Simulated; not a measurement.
# RbMnSe2 (I-4m2): band structure with PBEsol+D3(BJ)+U

Aim: the band structure of RbMnSe2 with PBEsol+D3(BJ)+U.

Everything below comes from runs of the program. Logs are shortened: lines on timing, memory, paths and dates and some standing lists are left out, and cuts for length are marked.

### 1 The structure

Symmetry: I-4m2, No. 119, tetragonal system. Conventional cell: a = 4.044 Å, b = 4.044 Å, c = 14.134 Å, α = 90.00°, β = 90.00°, γ = 90.00°. Rb (site symmetry -4m2) is surrounded by 8 Se at 3.58 Å and 4 Rb at 4.04 Å and 4 Mn at 4.07 Å. Se (site symmetry 2mm) has 2 Mn at 2.45 Å as nearest neighbours. Mn (site symmetry -4m2) is surrounded by 4 Se at 2.45 Å.

The cell comes from a database or a generator and needn't be the stable form of this composition.

### 2 Band structure, PBEsol+D3(BJ)+U, collinear spin, ferromagnetic start

Input file input.yaml:

```yaml
crystal:
  lattice:
    - [-2.021789, 2.021789, 7.067076]
    - [2.021789, -2.021789, 7.067076]
    - [2.021789, 2.021789, -7.067076]
  atoms:
    - { symbol: Rb, position: [0.0, 0.0, 0.0] }
    - { symbol: Se, position: [0.347421, 0.347421, 0.0] }
    - { symbol: Se, position: [0.652579, 0.652579, 0.0] }
    - { symbol: Mn, position: [0.25, 0.75, 0.5], spin: 4.0 }
hamiltonian:
  xc: pbesol
  pseudopotentials: { kind: paw }
  dispersion: d3bj
  hubbard: { sites: [{ species: Mn, l: d, u_eff: 3.0 }] }
magnetization:
  spin_polarized: true
kpoints:
  mp_grid: { grid: [9, 9, 9] }
  band_path:
    path:
      - [[0.0, 0.0, 0.0], [0.0, 0.0, 0.5], [-0.0409224983, 0.0409224983, 0.5], [-0.2704612492, 0.2704612492, 0.2704612492], [0.0, 0.0, 0.0], [0.5, 0.5, -0.5], [0.2704612492, 0.7295387508, -0.2704612492], [0.0, 0.5, 0.0], [0.25, 0.25, 0.25], [0.5, 0.5, -0.0409224983], [0.5, 0.5, -0.5]]
      - [[0.0, 0.0, 0.5], [0.25, 0.25, 0.25]]
    npoints: 14
scf:
  occupations: { method: gaussian, width: 0.01 }
  n_extra_bands: 10
output:
  forces: true
  stress: true
  eigenvalues: true
  fatbands: false
  write_density: true
  write_potential: true
  elf: true
  volumetric_format: npy
```

Potentials or basis: built-in PAW.

Started as:

```
> dft run input.yaml --threads 2 --pin off --max-ram 5632MiB --backend cpu --events-out ev --progress --plain --runs-dir out
```

What it wrote:

```text
Warning: RAYON_NUM_THREADS=2 ignored (pool sized by the plan → 2); use --threads N
basis.fft_grid_basis auto: the FFT boxes are laid along the combinations [[1, -1, 0], [0, 1, 0], [1, 0, 1]] of the cell's own vectors, 5.718, 7.624 and 4.044 Å long. The dense box has 40×54×30 points. Along the cell's own vectors, as sized, it would have 54×54×54, 2.43 times as many. Of the 8 symmetry operations that the crystal satisfies within crystal.symmetry.tolerance (time reversal apart; of a slab, those that keep its plane) the dense box along the cell's own vectors carries 8, and the one as laid loses 7 of those. basis.fft_grid_basis: typed keeps the cell's own vectors: state it where this run's energies or levels are differenced outside the engine with another run's, or held beside a run that keeps those vectors. Those combinations have planes normal to reciprocal vector 3, as the cell's own vectors have. Each planar average written beside output.write_density, output.write_potential has a row for each plane of the box: 30. The volumetric files lie along those combinations, not along the cell's own vectors: a cube or XSF file states them, and fields.json those of NumPy files.
Rb: projections on atomic orbitals take those of the free atom [Ar 3d10] 4s2 4p6 5s1, of charge +0.00 (hamiltonian.pseudopotentials.projection_atoms); the dataset's partial waves leave at most 2.5e-6 of an orbital's norm unspanned inside its sphere
Se: projections on atomic orbitals take those of the free atom [Ar] 3d10 4s2 4p4, of charge +0.00 (hamiltonian.pseudopotentials.projection_atoms); the dataset's partial waves leave at most 2.3e-6 of an orbital's norm unspanned inside its sphere
Mn: projections on atomic orbitals take those of the free atom [Ne] 3s2 3p6 3d5 4s2, of charge +0.00 (hamiltonian.pseudopotentials.projection_atoms); the dataset's partial waves leave at most 9.0e-7 of an orbital's norm unspanned inside its sphere
scf.n_extra_bands = 10 over 28 filled bands (N_el = 56.0): the run solves 38 bands
Engine: dft, x86_64-unknown-linux-gnu
Pseudopotentials: kind: paw
Pseudopotential: Rb, paw, valence charge 9, recommended cutoff 420 eV (normal), Rb.paw
Pseudopotential: Se, paw, valence charge 16, recommended cutoff 420 eV (normal), Se.paw
Pseudopotential: Mn, paw, valence charge 15, recommended cutoff 420 eV (normal), Mn.paw
Functional definition: PBEsol
  exchange = pbesol_x
  correlation = pbesol_c
Crystal: 4 atoms, lattice volume = 115.550 Å³
Basis set: ecut = 420 eV, 2251 PW (Γ), FFT grids on a1−a2, a2, a1+a3, exchange–correlation on 80×108×60 points (8 copies of the dense FFT grid, shifted against one another)
Bands: 38, of which v1, the nominal top of the filled ones, is band 28 counted from 1 (27 counted from 0)
Symmetry: 8 space group operations
Space group: I-4m2 (ITA 119), of the structure as read, at distance tolerance 4.9e-5 Å
Magnetic group: BNS 119.315 (UNI 975), of the structure as read, at distance tolerance 4.9e-5 Å
k-points: 75 of 729 (time reversal used)
Non-local potential: Rb, projectors of the file, l = 0: 3, l = 1: 2, l = 2: 2
Non-local potential: Se, projectors of the file, l = 0: 2, l = 1: 2, l = 2: 3, l = 3: 1
Non-local potential: Mn, projectors of the file, l = 0: 3, l = 1: 2, l = 2: 3, l = 3: 1
PAW form: soft (Blöchl's): semilocal exchange-correlation on the pseudo side does not see the compensation charge
PAW frozen core: Rb, regenerated for the run's functional, and the local potential with it (the file was generated under x = pbe(κ = 0.804, μ = 0.2195149727645171), c = pbe(β = 0.06672455060314922))
PAW frozen core: Se, regenerated for the run's functional, and the local potential with it (the file was generated under x = pbe(κ = 0.804, μ = 0.2195149727645171), c = pbe(β = 0.06672455060314922))
PAW frozen core: Mn, regenerated for the run's functional, and the local potential with it (the file was generated under x = pbe(κ = 0.804, μ = 0.2195149727645171), c = pbe(β = 0.06672455060314922))
PAW one-centre angular grid: Rb, 110 points (default); XC on 64 Gauss nodes
PAW one-centre angular grid: Se, 590 points (default); XC on 64 Gauss nodes
PAW one-centre angular grid: Mn, 590 points (default); XC on 64 Gauss nodes
Initial density: superposition of atomic densities (chi_scale 0.1, normalization cell, long waves kept (reshape's long-wave potential 0.07 eV rms))
Starting moments: Σ|m| = 4 μB on 1 of 4 sites
Initial wavefunctions: pseudopotential atomic-orbital guess
Functional: x = pbesol(κ = 0.804, μ = 0.12345679012345678), c = pbesol(β = 0.046)
SCF iter   1: F=—  HF=-17938.176911 eV  |F-HF|=—  |Δ(HF+E_count)|=         —  Δρ=4.71e-2 (↑4.71e-2 ↓3.15e-2)  dr2=8.35e0  dr2_m=1.39e-1  M=4.000 μB ∫|m|=4.363 μB  β_m=1.00  ethr=3.10e-3  ⟨swp⟩=7.0  Hψ=24051  notcnv=0
preconditioner: auto → Resta (q_TF=auto, 2.418 Å⁻¹)  ε∞=3.7  [insulator: Δε(μ)=0.011 eV  Ē_g=10.624 eV  σ=0.010 eV  W_gap=0.58  n_scr=32 (ndim 8)  ℏωp=17.6 eV  f_vac=0.000  D(μ)=1.05/eV (n_scr^D=2)  ε∞_Penn≈3.7]
spin=Collinear: Resta preconditioning applied to the charge; magnetization (m = ρ↑ − ρ↓) channel mixes plain (no charge-response kernel on spin).
SCF iter   2: F=—  HF=-17937.093797 eV  |F-HF|=—  |Δ(HF+E_count)|=    1.08e0  Δρ=1.87e-2 (↑1.31e-2 ↓1.87e-2)  dr2=2.01e0  dr2_m=1.01e-1  M=4.000 μB ∫|m|=4.890 μB  β_m=1.00  ethr=3.10e-3  ⟨swp⟩=3.0  Hψ=12134  notcnv=0  defer=565
SCF iter   3: F=—  HF=-17936.774892 eV  |F-HF|=—  |Δ(HF+E_count)|=   3.19e-1  Δρ=8.76e-3 (↑8.76e-3 ↓8.20e-3)  dr2=7.70e-1  dr2_m=7.70e-3  M=4.000 μB ∫|m|=5.027 μB  β_m=1.00  ethr=3.10e-3  ⟨swp⟩=2.3  Hψ=7007  notcnv=0  defer=584
SCF iter   4: F=—  HF=-17936.561646 eV  |F-HF|=—  |Δ(HF+E_count)|=   2.13e-1  Δρ=4.10e-3 (↑4.10e-3 ↓3.30e-3)  dr2=6.32e-2  dr2_m=9.32e-4  M=4.000 μB ∫|m|=5.038 μB  β_m=1.00  ethr=1.37e-3  ⟨swp⟩=3.5  Hψ=8963  notcnv=0  defer=584
SCF iter   5: F=—  HF=-17936.595994 eV  |F-HF|=—  |Δ(HF+E_count)|=   3.43e-2  Δρ=3.80e-3 (↑3.80e-3 ↓2.70e-3)  dr2=4.34e-2  dr2_m=7.06e-4  M=4.000 μB ∫|m|=5.059 μB  β_m=0.30  ethr=1.13e-4  ⟨swp⟩=3.3  Hψ=11818  notcnv=0  defer=602
Mixer restart at iter 5: flushing history
spin-set hold released at iteration 5 (site moments contracting): the magnetisation degrees of freedom join the quasi-Newton model from the next iteration; the mixer history was flushed
SCF iter   6: F=—  HF=-17936.611922 eV  |F-HF|=—  |Δ(HF+E_count)|=   1.59e-2  Δρ=1.16e-3 (↑1.07e-3 ↓1.16e-3)  dr2=5.08e-3  dr2_m=1.78e-4  M=4.000 μB ∫|m|=5.064 μB  β_m=0.44  ethr=7.76e-5  ⟨swp⟩=2.6  Hψ=7529  notcnv=0  defer=610
SCF iter   7: F=—  HF=-17936.629248 eV  |F-HF|=—  |Δ(HF+E_count)|=   1.73e-2  Δρ=9.58e-4 (↑6.31e-4 ↓9.58e-4)  dr2=2.72e-3  dr2_m=1.10e-4  M=4.000 μB ∫|m|=5.077 μB  β_m=0.60  ethr=9.06e-6  ⟨swp⟩=3.1  Hψ=9375  notcnv=0  defer=613
SCF iter   8: F=—  HF=-17936.634896 eV  |F-HF|=—  |Δ(HF+E_count)|=   5.65e-3  Δρ=3.05e-4 (↑3.05e-4 ↓2.19e-4)  dr2=1.34e-4  dr2_m=5.32e-5  M=4.000 μB ∫|m|=5.090 μB  β_m=0.80  ethr=4.86e-6  ⟨swp⟩=2.0  Hψ=8754  notcnv=0  defer=613
SCF iter   9: F=—  HF=-17936.634999 eV  |F-HF|=—  |Δ(HF+E_count)|=   1.02e-4  Δρ=5.98e-5 (↑5.38e-5 ↓5.98e-5)  dr2=1.59e-5  dr2_m=1.16e-6  M=4.000 μB ∫|m|=5.093 μB  β_m=0.74  ethr=2.40e-7  ⟨swp⟩=2.1  Hψ=9009  notcnv=0  defer=613
SCF iter  10: F=—  HF=-17936.635001 eV  |F-HF|=—  |Δ(HF+E_count)|=   2.72e-6  Δρ=2.28e-5 (↑2.28e-5 ↓1.58e-5)  dr2=1.47e-6  dr2_m=1.13e-7  M=4.000 μB ∫|m|=5.094 μB  β_m=0.87  ethr=2.83e-8  ⟨swp⟩=2.0  Hψ=9203  notcnv=0  defer=613
iter 11 met the thresholds in force, and the SCF goes on: an eigenvalue changes by 0.73 meV, over its tolerance of 0.50 meV (output.eigenvalues, Limitations)
SCF iter  11: F=-17936.635003 eV  HF=-17936.635003 eV  |F-HF|=7.04e-8  |Δ(HF+E_count)|=   1.58e-6  Δρ=6.57e-6 (↑6.57e-6 ↓3.73e-6)  dr2=9.41e-8  dr2_m=1.49e-8  M=4.000 μB ∫|m|=5.094 μB  β_m=0.94  ethr=1.79e-10  ⟨swp⟩=14.6  Hψ=45224  notcnv=0
SCF iter  12: F=-17936.635003 eV  HF=-17936.635003 eV  |F-HF|=1.68e-9  |Δ(HF+E_count)|=   9.55e-8  Δρ=1.85e-6 (↑1.85e-6 ↓8.50e-7)  dr2=5.20e-9  dr2_m=8.85e-10  M=4.000 μB ∫|m|=5.094 μB  ethr=1.68e-10  ⟨swp⟩=6.3  Hψ=31613  notcnv=0
SCF 1 converged in 12 iterations: F = -17936.635003 eV  dr2 = 5.20e-9
NSCF: frozen V_eff on 156 k-points
SCF converged after 12 iterations
an eigenvalue changed by more than its tolerance at an iteration that met the thresholds in force, so the SCF went on 1 time: the last check found none over its tolerance
Magnetization: 4.0000 μB (30.0000 up, 26.0000 down)
Absolute magnetization: 5.0697 μB (∫|ρ↑−ρ↓|, with the PAW one-centre terms)
Spin contamination: 0.5687 ħ² per cell (⟨S²⟩ above its minimum at these occupations)
Per-site moments (μB) at R_I (Å): [(0.007436650270056649, 1.477307362884227), (-0.17809131005918835, 1.009037604565601), (-0.17809131005918843, 1.009037604565601), (4.056955944949661, 1.009037604565601)]
Free energy (F): -17936.635003 eV
Harris-Foulkes:  -17936.635003 eV  (|F-HF|=1.68e-9)
Internal energy: -17936.634915 eV  (E = F + TS)
E sigma→0 (E₀):  -17936.634959 eV
Entropy (-TS):   -0.000088 eV (-0.022 meV/atom)
Fermi energy:    6.031078 eV
--- Per-component energies (eV) ---
  E_band       = -1244.176968
  E_kinetic    = 728.390809
  E_local      = -9260.704131  (includes V_loc(G=0)·N_el)
  E_nonlocal   = -760.530086
  E_hartree    = 4216.841412
  E_xc         = -446.178232
  E_vxc        = -474.071536  (∫ρ·V_xc dr)
  E_hubbard    = 0.846504  (on-site DFT+U / exact-exchange correction)
  E_vhub       = -6.312522  (the Hubbard potential's part of the band-sum identity)
  E_paw        = -7578.876687  (= ΣΔE_a)
  E_vpaw       = 95.366802  (= ΣTr[D̂ρ^β])
  E_aug_tail   = -0.001151  (compensation charges beyond the density's cutoff)
  E_ewald      = -4837.552181
  E_disp       = -1.181393  (pairwise vdW)
  E_core_change = 2.310222  (= ΣΔE_core)
  E_smearing   = -0.000088  (= −TS)
  E_closure    = 0.000000  (closes the sum)
  Σ components = -17936.635003   (vs F -17936.635003, Δ=0.00e0)
--- Forces (eV/Å), atoms counted from 1 ---
  atom   1  Rb    -0.00000000    -0.00000000     0.00000000
  atom   2  Se    -0.00000000     0.00000000     0.40990256
  atom   3  Se     0.00000000     0.00000000    -0.40990256
  atom   4  Mn    -0.00000000     0.00000000     0.00000000
  max |Σ_I F_I| component: 4.86e-17 eV/Å
--- Stress (GPa, compression-positive) ---
       -1.663125       0.000000      -0.000000
        0.000000      -1.663125       0.000000
       -0.000000       0.000000      -1.341532
  P = ⅓ Tr σ = -1.5559 GPa (-15.559 kbar)
--- Band table (eV; the first three rows and the last of 150) ---
  k-point 0 ↑: bands = ["-75.1770", "-44.0822", "-44.0146", "-44.0146", "-40.5935", "-40.5921", "-40.5876", "-40.5876", "-40.5857", "-40.5855", "-40.5661", "-40.5661", "-40.5660", "-40.5659", "-20.2925", "-6.3025", "-5.8874", "-4.2680", "-4.2680", "-4.2130", "1.3003", "1.3101", "1.3101", "1.6252", "2.0748", "3.3808", "4.9800", "4.9800", "6.6684", "6.7757", "6.7757", "8.5254", "9.8715", "10.9116", "11.4344", "12.0374", "13.8691", "13.8691"]
  k-point 1 ↑: bands = ["-75.1770", "-44.0821", "-44.0147", "-44.0147", "-40.5934", "-40.5922", "-40.5878", "-40.5877", "-40.5857", "-40.5856", "-40.5661", "-40.5660", "-40.5659", "-40.5659", "-20.2865", "-6.2476", "-5.8390", "-4.3117", "-4.2875", "-4.2490", "1.2655", "1.3198", "1.4037", "1.7224", "2.0099", "3.3667", "4.7443", "4.7730", "6.1913", "6.3920", "6.5900", "9.4180", "10.5478", "11.3092", "11.6511", "12.5875", "13.3394", "14.1031"]
  k-point 2 ↑: bands = ["-75.1769", "-44.0820", "-44.0149", "-44.0149", "-40.5932", "-40.5923", "-40.5884", "-40.5879", "-40.5857", "-40.5856", "-40.5662", "-40.5660", "-40.5658", "-40.5658", "-20.2714", "-6.0920", "-5.7237", "-4.4205", "-4.3454", "-4.3190", "1.2173", "1.3835", "1.5964", "1.8380", "1.9512", "3.1805", "4.2313", "4.4422", "5.6265", "5.7192", "6.3641", "10.5247", "11.7749", "11.8591", "12.2968", "12.3429", "12.6081", "12.9320"]
  k-point 74 ↓: bands = ["-70.6560", "-40.6334", "-40.6293", "-40.6255", "-40.6253", "-40.6229", "-40.6224", "-40.6047", "-40.6047", "-40.6003", "-40.6001", "-39.6133", "-39.5744", "-39.5737", "-20.2864", "-6.4516", "-5.8795", "-4.2888", "-4.2618", "-4.2572", "3.3945", "3.6269", "4.0867", "4.0890", "5.1873", "5.3748", "8.4908", "8.5421", "8.7761", "9.6184", "9.8296", "10.7130", "10.8437", "11.0897", "11.5488", "13.4863", "13.8852", "13.9741"]
Occupation matrices written to <dir>
```

It took 97 s on 2 threads of Intel Xeon Platinum 8259CL at 2.50GHz (Skylake/Cascade Lake), shared host; peak memory 1.2 GiB.

What came out:

```
Free energy            : -17936.6350 eV
Pressure               : -1.6 GPa
Largest force          : 0.410 eV/Å
Band gap on the k mesh : none (metal or under the smearing width)
Net moment             : 4.00 μB per cell
Absolute moment        : 5.07 μB per cell
Site moments           : Rb +0.01; Se -0.18; Mn +4.06 μB
```

Forces on the atoms (eV/Å):
```
Rb   0.000  0.000  0.000
Se   0.000  0.000  0.410
Se   0.000  0.000 -0.410
Mn   0.000  0.000  0.000
```

Levels at the corners of the path, in eV from the Fermi level:
Spin up:
| point | band 26 | band 27 | band 28 | band 29 | band 30 | band 31 | band 32 | band 33 | band 34 | band 35 |
| --- | --- | --- | --- | --- | --- | --- | --- | --- | --- | --- |
| Γ | -2.65 | -1.05 | -1.05 | 0.64 | 0.74 | 0.74 | 2.49 | 3.84 | 4.88 | 5.40 |
| X | -3.50 | -1.97 | -1.89 | -1.24 | -1.18 | -1.08 | 3.88 | 5.35 | 5.49 | 6.24 |
| Y | -3.46 | -2.08 | -1.77 | -1.31 | -1.09 | -1.06 | 3.96 | 5.38 | 5.54 | 6.27 |
| S | -3.89 | -2.53 | -0.56 | -0.19 | -0.15 | 0.40 | 3.80 | 4.52 | 6.04 | 6.54 |
| Γ | -2.65 | -1.05 | -1.05 | 0.64 | 0.74 | 0.74 | 2.49 | 3.84 | 4.88 | 5.40 |
| Z | -2.07 | -0.99 | -0.99 | -0.61 | 0.69 | 0.69 | 3.40 | 3.92 | 4.70 | 5.18 |
| S1 | -3.89 | -2.53 | -0.56 | -0.19 | -0.15 | 0.40 | 3.80 | 4.52 | 6.04 | 6.54 |
| N | -3.85 | -2.57 | -0.55 | -0.27 | -0.10 | 0.35 | 3.89 | 4.76 | 5.93 | 6.57 |
| P | -3.50 | -1.97 | -1.87 | -1.27 | -1.17 | -1.09 | 4.40 | 4.48 | 5.37 | 6.43 |
| Y1 | -3.46 | -2.08 | -1.77 | -1.31 | -1.09 | -1.06 | 3.96 | 5.38 | 5.54 | 6.27 |
| Z | -2.07 | -0.99 | -0.99 | -0.61 | 0.69 | 0.69 | 3.40 | 3.92 | 4.70 | 5.18 |
| X | -3.50 | -1.97 | -1.89 | -1.24 | -1.18 | -1.08 | 3.88 | 5.35 | 5.49 | 6.24 |
| P | -3.50 | -1.97 | -1.87 | -1.27 | -1.17 | -1.09 | 4.40 | 4.48 | 5.37 | 6.43 |
Spin down:
| point | band 24 | band 25 | band 26 | band 27 | band 28 | band 29 |
| --- | --- | --- | --- | --- | --- | --- |
| Γ | -1.46 | -0.67 | -0.67 | 2.38 | 2.73 | 2.93 |
| X | -2.01 | -1.34 | -1.31 | 1.86 | 2.10 | 2.59 |
| Y | -2.01 | -1.34 | -1.33 | 1.89 | 2.11 | 2.61 |
| S | -1.82 | -1.26 | -0.55 | 2.53 | 2.82 | 3.02 |
| Γ | -1.46 | -0.67 | -0.67 | 2.38 | 2.73 | 2.93 |
| Z | -1.96 | -0.67 | -0.67 | 2.42 | 2.43 | 2.73 |
| S1 | -1.82 | -1.26 | -0.55 | 2.53 | 2.82 | 3.02 |
| N | -1.81 | -1.29 | -0.55 | 2.51 | 2.80 | 3.05 |
| P | -2.00 | -1.34 | -1.32 | 1.90 | 2.07 | 2.59 |
| Y1 | -2.01 | -1.34 | -1.33 | 1.89 | 2.11 | 2.61 |
| Z | -1.96 | -0.67 | -0.67 | 2.42 | 2.43 | 2.73 |
| X | -2.01 | -1.34 | -1.31 | 1.86 | 2.10 | 2.59 |
| P | -2.00 | -1.34 | -1.32 | 1.90 | 2.07 | 2.59 |

Eigenvalues of the final occupation matrices:
```csv
site,spin,trace,eigenvalues
site 1,1,4.86,0.96 0.96 0.96 0.99 0.99
site 1,2,0.48,0.05 0.07 0.12 0.12 0.13
```

Caveat: the magnetic or orbital state may not be the lowest; a cell with one magnetic atom can't hold antiferromagnetic order, which such compounds often take; pairwise dispersion overbinds metals, which lowers pressure and volume; the PAW data sets come from PBE, with cores solved anew for the run's functional, which leaves a small shift of forces and pressure. The state reached can hang on the start; a lower one may exist.
